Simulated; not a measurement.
# SnO2: interstitial Si, part 2 of 4

What does interstitial Si do to the electrons of SnO2 (I4_1/amd host)? The defect is relaxed in a supercell and its densities are compared with the perfect crystal's.

DFT PBE, scalar-relativistic, plane waves, PAW. The steps go on from the part before.

## Step 4: The neutral defect

input.yaml reads:

```yaml
crystal:
  lattice:
    - [6.000206, -2.000069, -5.123679]
    - [-2.000069, 6.000206, -5.123679]
    - [8.000274, 8.000274, -1.0e-06]
  atoms:
    - { symbol: Sn, position: [0.6379705078, 0.8877618407, 0.2395092368] }
    - { symbol: Sn, position: [0.1279005353, 0.4091537838, 0.2416499636] }
    - { symbol: Sn, position: [0.3955894447, 0.0580290753, 0.5213587951] }
    - { symbol: Sn, position: [0.8698896847, 0.635796627, 0.4971340225] }
    - { symbol: Sn, position: [0.1193674737, 0.378434059, 0.7458430915] }
    - { symbol: Sn, position: [0.6361459378, 0.8757936205, 0.7542227115] }
    - { symbol: Sn, position: [0.8714471673, 0.6248061329, 0.0051336288] }
    - { symbol: Sn, position: [0.3788508341, 0.1397283846, -0.0022583925] }
    - { symbol: Sn, position: [0.0102920499, 0.0086901199, -0.0076806055] }
    - { symbol: Sn, position: [0.5018841266, 0.507572048, 0.0015036825] }
    - { symbol: Sn, position: [0.7593123116, 0.2498788848, 0.2521502254] }
    - { symbol: Sn, position: [0.2384280318, 0.7699180766, 0.2424546862] }
    - { symbol: Sn, position: [0.4992691756, 0.4947621192, 0.5084389683], spin: 0.2 }
    - { symbol: Sn, position: [0.0087253583, 0.0012540703, 0.5025222899] }
    - { symbol: Sn, position: [0.2474038106, 0.7280954367, 0.7732141297] }
    - { symbol: Sn, position: [0.7500903311, 0.2508232699, 0.753057438] }
    - { symbol: O, position: [0.2617140252, 0.160172551, 0.3967291354] }
    - { symbol: O, position: [0.6840975122, 0.6967426048, 0.3951050023] }
    - { symbol: O, position: [0.9442920751, 0.4670026038, 0.6495405677] }
    - { symbol: O, position: [0.430383214, 0.9681058658, 0.6930609142] }
    - { symbol: O, position: [0.7200507276, 0.6972952665, 0.8907770223] }
    - { symbol: O, position: [0.228985995, 0.2022039917, 0.8728542541] }
    - { symbol: O, position: [0.4414413084, 0.9626663494, 0.1672807186] }
    - { symbol: O, position: [0.950377353, 0.4560603834, 0.1491776806] }
    - { symbol: O, position: [0.3683103228, 0.5933560924, 0.361313624], spin: 0.2 }
    - { symbol: O, position: [0.9351962955, 0.1889162072, 0.357443757] }
    - { symbol: O, position: [0.1679012505, 0.89165676, 0.6215815584] }
    - { symbol: O, position: [0.6770234769, 0.4089208421, 0.5961502645] }
    - { symbol: O, position: [0.931112458, 0.1687713646, 0.8438033697] }
    - { symbol: O, position: [0.4527631268, 0.6531286965, 0.8314437129] }
    - { symbol: O, position: [0.6554750653, 0.4310642, 0.1180809643] }
    - { symbol: O, position: [0.1571100681, 0.9641707801, 0.11150519] }
    - { symbol: O, position: [0.7958159059, 0.8110361174, 0.0912564566] }
    - { symbol: O, position: [0.2920332884, 0.3165120702, 0.094216159] }
    - { symbol: O, position: [0.5969001702, 0.016169615, 0.3760031012] }
    - { symbol: O, position: [0.0108906585, 0.6043621222, 0.3196845362] }
    - { symbol: O, position: [0.255006933, 0.300454862, 0.5687015238], spin: 0.2 }
    - { symbol: O, position: [0.783874675, 0.8176249006, 0.5871885512] }
    - { symbol: O, position: [0.0463729003, 0.5280929767, 0.8668061117] }
    - { symbol: O, position: [0.5605004432, 0.0349894552, 0.8691556772] }
    - { symbol: O, position: [0.8275050711, 0.0997390222, 0.1331957457] }
    - { symbol: O, position: [0.320948902, 0.6394182613, 0.1071285893] }
    - { symbol: O, position: [0.5321405813, 0.3247869274, 0.3925726133], spin: 0.2 }
    - { symbol: O, position: [0.0915330617, 0.8254031434, 0.4103808529] }
    - { symbol: O, position: [0.3246364699, 0.5732337077, 0.6489214942] }
    - { symbol: O, position: [0.8405141428, 0.0790218565, 0.6512351235] }
    - { symbol: O, position: [0.0893538502, 0.8120807417, 0.9174344798] }
    - { symbol: O, position: [0.5917076103, 0.32780637, 0.9058489349] }
    - { symbol: Si, position: [0.3043291347, 0.3762500806, 0.3926907349], spin: 0.2 }
magnetization:
  spin_polarized: true
basis:
  ecutwfc: 420
  fft_grid_basis: typed
kpoints:
  mp_grid: { grid: [2, 2, 1] }
hamiltonian:
  xc: pbe
  pseudopotentials: { kind: paw }
scf:
  occupations: { method: gaussian, width: 0.05 }
output:
  forces: true
  stress: false
  eigenvalues: true
  bader: true
  write_density: true
  volumetric_format: npy
  populations: true
```

Run with:

```
dft run input.yaml --threads 4 --pin off --max-ram 10240MiB --backend cpu --events-out ev --progress --plain --runs-dir out
```

The program printed:

```text
Warning: RAYON_NUM_THREADS=4 ignored (pool sized by the plan → 4); use --threads N
[... 10 set-up lines as earlier in the session ...]
Crystal: 49 atoms, lattice volume = 655.876 Å³
Basis set: ecut = 420 eV, 12805 PW (Γ), exchange–correlation on 120×120×160 points (8 copies of the dense FFT grid, shifted against one another)
Bands: 260, of which v1, the nominal top of the filled ones, is band 210 counted from 1 (209 counted from 0)
[... 2 set-up lines as earlier in the session ...]
Magnetic group: BNS 1.1 (UNI 1), of the structure as read, at distance tolerance 8.7e-5 Å
k-points: 4
[... 7 set-up lines as earlier in the session ...]
Initial density: superposition of atomic densities (chi_scale 0.1, normalization cell, long waves kept (reshape's long-wave potential 0.12 eV rms))
Starting moments: Σ|m| = 1 μB on 5 of 49 sites
[... 2 set-up lines as earlier in the session ...]
SCF iter   1: F=—  HF=-115181.718756 eV  |F-HF|=—  |Δ(HF+E_count)|=         —  Δρ=4.10e-2 (↑3.97e-2 ↓4.10e-2)  dr2=3.44e1  dr2_m=1.15e-1  M=0.022 μB ∫|m|=0.160 μB  β_m=0.30  ethr=3.10e-3  ⟨swp⟩=5.2  Hψ=7787  notcnv=0  defer=136
preconditioner: auto → Resta (q_TF=auto, 2.533 Å⁻¹)  ε∞=3.3  [insulator: Δε(μ)=0.115 eV  Ē_g=19.591 eV  σ=0.050 eV  W_gap=0.90  n_scr=188 (ndim 8)  ℏωp=29.7 eV  f_vac=0.034  D(μ)=1.79/eV (n_scr^D=2)  ε∞_Penn≈3.3]
spin=Collinear: Resta preconditioning applied to the charge; magnetization (m = ρ↑ − ρ↓) channel mixes plain (no charge-response kernel on spin).
SCF iter   2: F=—  HF=-115175.402814 eV  |F-HF|=—  |Δ(HF+E_count)|=    6.32e0  Δρ=2.57e-2 (↑2.49e-2 ↓2.57e-2)  dr2=1.22e1  dr2_m=6.13e-2  M=0.009 μB ∫|m|=0.132 μB  β_m=0.30  ethr=3.10e-3  ⟨swp⟩=2.8  Hψ=3415  notcnv=0  defer=350
SCF iter   3: F=—  HF=-115172.706207 eV  |F-HF|=—  |Δ(HF+E_count)|=    2.70e0  Δρ=1.17e-2 (↑1.17e-2 ↓1.17e-2)  dr2=1.89e0  dr2_m=3.29e-2  M=0.005 μB ∫|m|=0.107 μB  β_m=0.30  ethr=2.90e-3  ⟨swp⟩=2.1  Hψ=2631  notcnv=0  defer=350
SCF iter   4: F=—  HF=-115172.376379 eV  |F-HF|=—  |Δ(HF+E_count)|=   3.30e-1  Δρ=2.99e-3 (↑2.99e-3 ↓2.61e-3)  dr2=1.23e-1  dr2_m=1.79e-2  M=0.005 μB ∫|m|=0.080 μB  β_m=0.30  ethr=4.49e-4  ⟨swp⟩=3.0  Hψ=4036  notcnv=0  defer=352
SCF iter   5: F=—  HF=-115172.403695 eV  |F-HF|=—  |Δ(HF+E_count)|=   2.73e-2  Δρ=2.11e-3 (↑2.11e-3 ↓1.98e-3)  dr2=5.29e-2  dr2_m=9.78e-3  M=0.003 μB ∫|m|=0.063 μB  β_m=0.30  ethr=2.93e-5  ⟨swp⟩=1.4  Hψ=1818  notcnv=0  defer=352
SCF iter   6: F=—  HF=-115172.444702 eV  |F-HF|=—  |Δ(HF+E_count)|=   4.10e-2  Δρ=1.20e-3 (↑1.01e-3 ↓1.20e-3)  dr2=6.95e-3  dr2_m=5.41e-3  M=0.002 μB ∫|m|=0.050 μB  β_m=0.30  ethr=1.26e-5  ⟨swp⟩=2.0  Hψ=3408  notcnv=0  defer=352
SCF iter   7: F=—  HF=-115172.451413 eV  |F-HF|=—  |Δ(HF+E_count)|=   6.71e-3  Δρ=7.72e-4 (↑7.55e-4 ↓7.72e-4)  dr2=1.67e-3  dr2_m=3.02e-3  M=0.002 μB ∫|m|=0.039 μB  β_m=0.30  ethr=1.66e-6  ⟨swp⟩=2.0  Hψ=2525  notcnv=0  defer=352
Mixer restart at iter 7: flushing history
spin-set hold released at iteration 7 (site moments contracting): the magnetisation degrees of freedom join the quasi-Newton model from the next iteration; the mixer history was flushed
SCF iter   8: F=—  HF=-115172.452254 eV  |F-HF|=—  |Δ(HF+E_count)|=   8.41e-4  Δρ=5.82e-4 (↑5.65e-4 ↓5.82e-4)  dr2=9.43e-4  dr2_m=1.70e-3  M=0.001 μB ∫|m|=0.031 μB  β_m=0.65  ethr=3.98e-7  ⟨swp⟩=2.0  Hψ=2792  notcnv=0  defer=352
SCF iter   9: F=—  HF=-115172.454205 eV  |F-HF|=—  |Δ(HF+E_count)|=   1.95e-3  Δρ=9.57e-5 (↑9.57e-5 ↓7.13e-5)  dr2=7.49e-5  dr2_m=2.77e-5  M=0.000 μB ∫|m|=0.007 μB  β_m=0.73  ethr=2.24e-7  ⟨swp⟩=2.0  Hψ=3412  notcnv=0  defer=352
SCF iter  10: F=—  HF=-115172.454980 eV  |F-HF|=—  |Δ(HF+E_count)|=   7.75e-4  Δρ=4.27e-5 (↑3.34e-5 ↓4.27e-5)  dr2=3.50e-5  dr2_m=1.27e-6  M=-0.000 μB ∫|m|=0.002 μB  β_m=0.69  ethr=1.78e-8  ⟨swp⟩=2.1  Hψ=3087  notcnv=0  defer=352
SCF iter  11: F=—  HF=-115172.454993 eV  |F-HF|=—  |Δ(HF+E_count)|=   1.27e-5  Δρ=1.55e-5 (↑1.55e-5 ↓1.35e-5)  dr2=5.71e-6  dr2_m=2.30e-7  M=-0.000 μB ∫|m|=0.001 μB  β_m=0.78  ethr=8.33e-9  ⟨swp⟩=2.0  Hψ=2735  notcnv=0  defer=352
SCF iter  12: F=—  HF=-115172.454999 eV  |F-HF|=—  |Δ(HF+E_count)|=   6.39e-6  Δρ=1.01e-5 (↑9.68e-6 ↓1.01e-5)  dr2=2.03e-6  dr2_m=1.28e-8  M=-0.000 μB ∫|m|=0.000 μB  β_m=0.67  ethr=1.36e-9  ⟨swp⟩=2.0  Hψ=2767  notcnv=0  defer=352
SCF iter  13: F=—  HF=-115172.454999 eV  |F-HF|=—  |Δ(HF+E_count)|=   3.59e-7  Δρ=2.25e-6 (↑2.25e-6 ↓1.98e-6)  dr2=6.58e-8  dr2_m=1.71e-8  M=-0.000 μB ∫|m|=0.000 μB  β_m=0.81  ethr=2.38e-11  ⟨swp⟩=12.6  Hψ=11777  notcnv=0
SCF iter  14: F=—  HF=-115172.455000 eV  |F-HF|=—  |Δ(HF+E_count)|=   9.83e-8  Δρ=1.36e-6 (↑9.88e-7 ↓1.36e-6)  dr2=2.71e-8  dr2_m=1.81e-9  M=-0.000 μB ∫|m|=0.000 μB  β_m=0.76  ethr=1.57e-11  ⟨swp⟩=3.6  Hψ=4804  notcnv=0
SCF iter  15: F=-115172.455000 eV  HF=-115172.455000 eV  |F-HF|=3.67e-9  |Δ(HF+E_count)|=   2.53e-9  Δρ=5.71e-7 (↑5.71e-7 ↓4.53e-7)  dr2=5.52e-9  dr2_m=2.41e-10  M=0.000 μB ∫|m|=0.000 μB  ethr=6.44e-12  ⟨swp⟩=3.0  Hψ=4573  notcnv=0
SCF 1 converged in 15 iterations: F = -115172.455000 eV  dr2 = 5.52e-9
WARN: the starting moments were not kept: the SCF closed with an absolute magnetisation of 2.6e-5 μB, where they sum to 1 μB in size (5 sites). That is at most 0.1 of that sum. Measured as dr2_m measures the in/out step, that magnetisation stands 6.1e-11 eV from none, at or under the dr2_threshold of 1.0e-7 eV: it is no larger than a step whose dr2_m would equal this threshold. The system may hold no moment; this SCF shows only that its start led to no more than that. To try another start: raise the starting moments (crystal.atoms[].spin, magnetization.per_species, magnetization.initial_magnetization, or on a non-collinear deck that types none of these the spinor_matrix: blocks that start its atoms; where the total moment is fixed, keep their sum and leave initial_magnetization as it is; typed ones take the place of any that the run laid by itself, positive ones on a crystal's lanthanoids without a Hubbard term where scf.initial_density.shell_occupations: [] is typed) or, if the notice of its spin-set hold's release reads "site moments contracting" or "site moments show no strong build", lengthen the hold (scf.mixing.spin_hold: { on: { confirm: 4 } }). Each may lead to a state that holds a moment. A second SCF, from the converged charge density, with the starting moments and any scf.initial_density.shell_occupations laid on it anew, would have followed, and was not run: the deck does not ask for one (magnetization.retry_lost_moments is false, the default). To let it run, set magnetization.retry_lost_moments: true and run the deck again, where that key's refused combinations let it; where memory then withholds it, that run's warning says so.
SCF converged after 15 iterations
Magnetization: 0.0000 μB (210.0000 up, 210.0000 down)
Absolute magnetization: 0.0000 μB (∫|ρ↑−ρ↓|, with the PAW one-centre terms)
Spin contamination: 0.0000 ħ² per cell (⟨S²⟩ above its minimum at these occupations)
Per-site moments (μB) at R_I (Å): [(2.823761097347921e-9, 0.8280912762297498), (1.5908358493618483e-7, 0.8315711488223612), (5.577820521109794e-9, 0.8009221788703359), (-3.5752338851977155e-8, 0.8402377344022215), (-5.6449054221286264e-9, 0.8425182357774252), (-4.153858587610769e-9, 0.8322129974016939), (-7.22933823397597e-9, 0.8319212752273373), (-9.545788640284351e-9, 0.8492623776114167), (-5.233508785202807e-9, 0.836332084332782), (-1.8599555391577768e-8, 0.8437424527371595), (1.001670141436153e-8, 0.8405018797030458), (-1.890246674696628e-9, 0.8368371809053529), (1.0439665296187966e-7, 0.82217871038323), (-2.646476003964588e-8, 0.8325073096451265), (-1.2283204487291653e-8, 0.8267712312445888), (-2.1533134708134378e-8, 0.8432853154299566), (7.054980985733553e-7, 0.736794017736562), (4.056137821923128e-7, 0.82217871038323), (1.18222842680402e-7, 0.8454867422646416), (2.335821173991167e-7, 0.8009221788703359), (-3.171474945322651e-8, 0.8320796793682842), (6.476679940501234e-8, 0.8544204746576922), (1.9331817696625213e-7, 0.8346952648961172), (3.264320795507087e-8, 0.8315711488223612), (-2.3077996346522813e-6, 0.7166338704561626), (4.080647685371216e-7, 0.8517803687548261), (-2.5128533941996643e-8, 0.8450926330471875), (4.4675847747755643e-7, 0.8264178731405623), (6.916146301349984e-8, 0.836332084332782), (3.6787229370454396e-9, 0.8267712312445888), (1.4935898445352312e-7, 0.8466524448257462), (-2.8653909994360095e-8, 0.8368371809053529), (-1.3701287053502937e-8, 0.8280912762297498), (2.0187764726824363e-7, 0.8491904895696086), (3.593099795828856e-7, 0.8233870244028895), (4.408647352760234e-7, 0.8402377344022215), (-2.565020712386395e-6, 0.7280141372162572), (-3.491865720999852e-8, 0.8454407165232453), (-6.411318147414786e-8, 0.8481652626126909), (-2.4513917189995466e-8, 0.8563324016327636), (-6.028801579617016e-8, 0.8444464072048987), (4.7463845367254286e-7, 0.8544677105005648), (-2.6043466109092146e-6, 0.7782893318130425), (7.458369443149715e-8, 0.8325073096451265), (4.944928052965562e-7, 0.8279353626562623), (-5.562029850891032e-8, 0.8440252941384718), (-1.0691097353346212e-8, 0.8292652305194919), (-3.185137759176266e-9, 0.8445825090776751), (3.6707428190782104e-8, 0.7166338704561626)]
Free energy (F): -115172.455000 eV
Harris-Foulkes:  -115172.455000 eV  (|F-HF|=3.67e-9)
Internal energy: -115172.454233 eV  (E = F + TS)
E sigma→0 (E₀):  -115172.454616 eV
Entropy (-TS):   -0.000767 eV (-0.016 meV/atom)
Fermi energy:    10.786536 eV
--- Per-component energies (eV) ---
  E_band       = -1593.427508
  E_kinetic    = 8716.837568
  E_local      = -27741.210846  (includes V_loc(G=0)·N_el)
  E_nonlocal   = 1093.574133
  E_hartree    = 13997.426321
  E_xc         = -8504.950025
  E_vxc        = -4569.158811  (∫ρ·V_xc dr)
  E_paw        = -71922.164298  (= ΣΔE_a)
  E_vpaw       = -7088.400110  (= ΣTr[D̂ρ^β])
  E_aug_tail   = 0.078180  (compensation charges beyond the density's cutoff)
  E_ewald      = -30812.045266
  E_smearing   = -0.000767  (= −TS)
  E_closure    = 0.000000  (closes the sum)
  Σ components = -115172.455000   (vs F -115172.455000, Δ=0.00e0)
--- Forces (eV/Å), atoms counted from 1 ---
  atom   1  Sn     0.00722571     0.00525341     0.00338258
  atom   2  Sn     0.01174591     0.00563431    -0.00839289
  atom   3  Sn    -0.02181344    -0.00172385    -0.01267671
  atom   4  Sn    -0.00482126    -0.00957244    -0.00414846
  atom   5  Sn     0.00288429     0.00291849    -0.00149001
  atom   6  Sn    -0.00230024     0.00152288     0.00633466
  atom   7  Sn     0.00711868    -0.00101126     0.00954719
  atom   8  Sn    -0.00025686     0.00045889    -0.00230266
  atom   9  Sn    -0.00125337     0.00935353    -0.00407496
  atom  10  Sn    -0.00932064    -0.00357405    -0.00066502
  atom  11  Sn    -0.00203296     0.00511752     0.00143317
  atom  12  Sn    -0.00186079     0.00492462     0.00701557
  atom  13  Sn     0.00415143    -0.01130972    -0.00119418
  atom  14  Sn    -0.00169937    -0.00338588    -0.00375544
  atom  15  Sn     0.00151467    -0.01128456    -0.00294949
  atom  16  Sn     0.00491209    -0.00032501     0.00117449
  atom  17  O      0.03280035    -0.00265133     0.01320760
  atom  18  O     -0.00748519     0.00033399    -0.00177680
  atom  19  O     -0.00096895     0.00373837     0.00385528
  atom  20  O     -0.00375024    -0.00251112     0.00447838
  atom  21  O      0.00145116     0.00181399     0.00176737
  atom  22  O     -0.00075410    -0.00022117    -0.00061810
  atom  23  O      0.00004575    -0.00239403     0.00024718
  atom  24  O     -0.00224128    -0.00253929    -0.00234466
  atom  25  O     -0.00464482    -0.00146822    -0.00122892
  atom  26  O     -0.00241269     0.00078279     0.01068820
  atom  27  O     -0.00385903     0.00069577    -0.00283563
  atom  28  O      0.00014547     0.00235274    -0.00455657
  atom  29  O     -0.00607774    -0.00121899     0.00209204
  atom  30  O      0.00975406     0.00899313     0.00077103
  atom  31  O     -0.00138721    -0.00015434    -0.00459921
  atom  32  O      0.00061829    -0.00357143     0.00222830
  atom  33  O      0.00300747    -0.01008979     0.00078598
  atom  34  O     -0.00226016    -0.01295311    -0.00024398
  atom  35  O      0.00016389    -0.00171822     0.00418934
  atom  36  O     -0.00736104     0.02157566     0.00195272
  atom  37  O      0.01044091    -0.00331863     0.00278450
  atom  38  O      0.00014764     0.00581109    -0.00010221
  atom  39  O     -0.00276073     0.00206963    -0.00108980
  atom  40  O      0.00046388     0.00291466     0.00057973
  atom  41  O      0.00074280     0.00130173    -0.00503921
  atom  42  O     -0.01220757    -0.01057092    -0.01216167
  atom  43  O      0.02029066     0.00894470     0.00629856
  atom  44  O     -0.00373570    -0.00105582    -0.00151980
  atom  45  O      0.00022094    -0.00188597    -0.00109184
  atom  46  O      0.00147968    -0.00595445    -0.00200322
  atom  47  O     -0.00159502     0.00388841    -0.00283139
  atom  48  O     -0.00172452     0.00363791     0.00224333
  atom  49  Si    -0.01074103     0.00242818    -0.00137002
  max |Σ_I F_I| component: 5.67e-6 eV/Å
--- Band table (eV; the first three rows and the last of 8) ---
[... 4 lines left out ...]
--- Löwdin populations: 49 sites ---
  site symbol       q [e]    m [muB]
     0     Sn     12.3733     0.0000
     1     Sn     12.5942     0.0000
     2     Sn     12.3246     0.0000
     3     Sn     12.3313    -0.0000
     4     Sn     12.2992     0.0000
     5     Sn     12.2809    -0.0000
     6     Sn     12.2671    -0.0000
     7     Sn     12.2999    -0.0000
     8     Sn     12.2802    -0.0000
     9     Sn     12.2948    -0.0000
    10     Sn     12.3358     0.0000
    11     Sn     12.2933     0.0000
    12     Sn     12.3734     0.0000
    13     Sn     12.3074    -0.0000
    14     Sn     12.2971    -0.0000
    15     Sn     12.2929    -0.0000
    16      O      6.7718     0.0000
    17      O      6.7875     0.0000
    18      O      6.8116     0.0000
    19      O      6.7854     0.0000
    20      O      6.8110    -0.0000
    21      O      6.8122     0.0000
    22      O      6.7927     0.0000
    23      O      6.7931     0.0000
    24      O      6.7809    -0.0000
    25      O      6.8052     0.0000
    26      O      6.8070    -0.0000
    27      O      6.8018     0.0000
    28      O      6.8048     0.0000
    29      O      6.8044     0.0000
    30      O      6.8168     0.0000
    31      O      6.7995    -0.0000
    32      O      6.8069    -0.0000
    33      O      6.8096     0.0000
    34      O      6.7932     0.0000
    35      O      6.8103     0.0000
    36      O      6.7674    -0.0000
    37      O      6.8081    -0.0000
    38      O      6.8135    -0.0000
    39      O      6.8047    -0.0000
    40      O      6.8078    -0.0000
    41      O      6.8267     0.0000
    42      O      6.7437    -0.0000
    43      O      6.8127     0.0000
    44      O      6.8011     0.0000
    45      O      6.8070    -0.0000
    46      O      6.8119    -0.0000
    47      O      6.8068    -0.0000
    48     Si      2.8311     0.0000
  spilling = 0.005491 (of n_electrons = 420.000000)
--- Bader charges: 49 sites ---
  site symbol  charge [e]  shift [e]    m [muB]
     0     Sn      2.2757     0.0139     0.0000
     1     Sn      1.9890     0.0083     0.0000
     2     Sn      2.3408     0.0153     0.0000
     3     Sn      2.3732     0.0128     0.0000
     4     Sn      2.4231     0.0140     0.0000
     5     Sn      2.4407     0.0150     0.0000
     6     Sn      2.4608     0.0158     0.0000
     7     Sn      2.4147     0.0135     0.0000
     8     Sn      2.4436     0.0146     0.0000
     9     Sn      2.4349     0.0150     0.0000
    10     Sn      2.3696     0.0125     0.0000
    11     Sn      2.4495     0.0152     0.0000
    12     Sn      2.2954     0.0124     0.0000
    13     Sn      2.4172     0.0132     0.0000
    14     Sn      2.4141     0.0147     0.0000
    15     Sn      2.4278     0.0145     0.0000
    16      O     -1.3973     0.0022     0.0000
    17      O     -1.2206     0.0076     0.0000
    18      O     -1.2454     0.0072     0.0000
    19      O     -1.2159     0.0082     0.0000
    20      O     -1.2462     0.0085     0.0000
    21      O     -1.2437     0.0064     0.0000
    22      O     -1.2248     0.0072     0.0000
    23      O     -1.2365     0.0093     0.0000
    24      O     -1.4475     0.0001     0.0000
    25      O     -1.2409     0.0062     0.0000
    26      O     -1.2368     0.0070     0.0000
    27      O     -1.2360     0.0071     0.0000
    28      O     -1.2399     0.0086     0.0000
    29      O     -1.2341     0.0083     0.0000
    30      O     -1.2478     0.0067     0.0000
    31      O     -1.2360     0.0085     0.0000
    32      O     -1.2418     0.0079     0.0000
    33      O     -1.2474     0.0073     0.0000
    34      O     -1.2239     0.0078     0.0000
    35      O     -1.2383     0.0074     0.0000
    36      O     -1.4254     0.0016     0.0000
    37      O     -1.2417     0.0072     0.0000
    38      O     -1.2495     0.0076     0.0000
    39      O     -1.2314     0.0069     0.0000
    40      O     -1.2452     0.0075     0.0000
    41      O     -1.2547     0.0058     0.0000
    42      O     -1.3571     0.0009     0.0000
    43      O     -1.2466     0.0077     0.0000
    44      O     -1.2362     0.0077     0.0000
    45      O     -1.2384     0.0074     0.0000
    46      O     -1.2498     0.0084     0.0000
    47      O     -1.2389     0.0076     0.0000
    48     Si      2.3458     0.0081     0.0000
  estimated error of the sums over rays = 6.0e-4 e
```

It took 85 s on 4 threads of AMD EPYC 9R45 (Zen 5), shared host; peak memory 3.5 GiB.

Density of the defect cell less that of the perfect one in a lattice plane of the grid's cell (edges 8.14 and 11.31 Å, at 0.321 of the third edge), which holds O and Si.

Values in e/Å³, 12 rows by 8 columns:
```
-0.01  0.03  0.03  0.00  0.00 -0.31 -0.07  0.00
 0.01  0.16  0.50  0.01  0.01  0.04 -0.05  0.03
 0.25  0.01  0.04  0.01  0.00  0.10  0.12  0.14
 0.12 -0.02 -0.74 -0.10  0.38 -0.40 -0.37 -0.16
 1.10 -0.39 -1.79 -1.32  0.04 -0.02 -0.01  0.08
 0.37 -5.67  0.09  0.60  0.06 -0.01  0.00  0.01
 0.05  1.56  0.30  0.13  0.87  0.53 -0.08  0.00
 0.01  0.49  0.36  0.29  0.50  1.77 -0.23  0.00
 0.05  0.01  0.00  0.08 -0.08 -0.10 -1.80  0.11
 0.09 -0.01 -0.36  0.01 -1.60 -1.43 -0.02  0.09
-0.07  0.00 -1.09  1.18 -0.04  3.88  0.54 -0.05
-0.10 -0.93  0.15  0.13  0.02  0.04  0.07 -0.02
```
Columns run along the first of these edges and rows up along the second, over one cell in 8 and 12 even steps from the bottom left corner. Atoms in the plane (fractional): O at (0.64, 0.11), O at (0.57, 0.65), Si at (0.38, 0.39).

(Continued in part 3 of 4.)
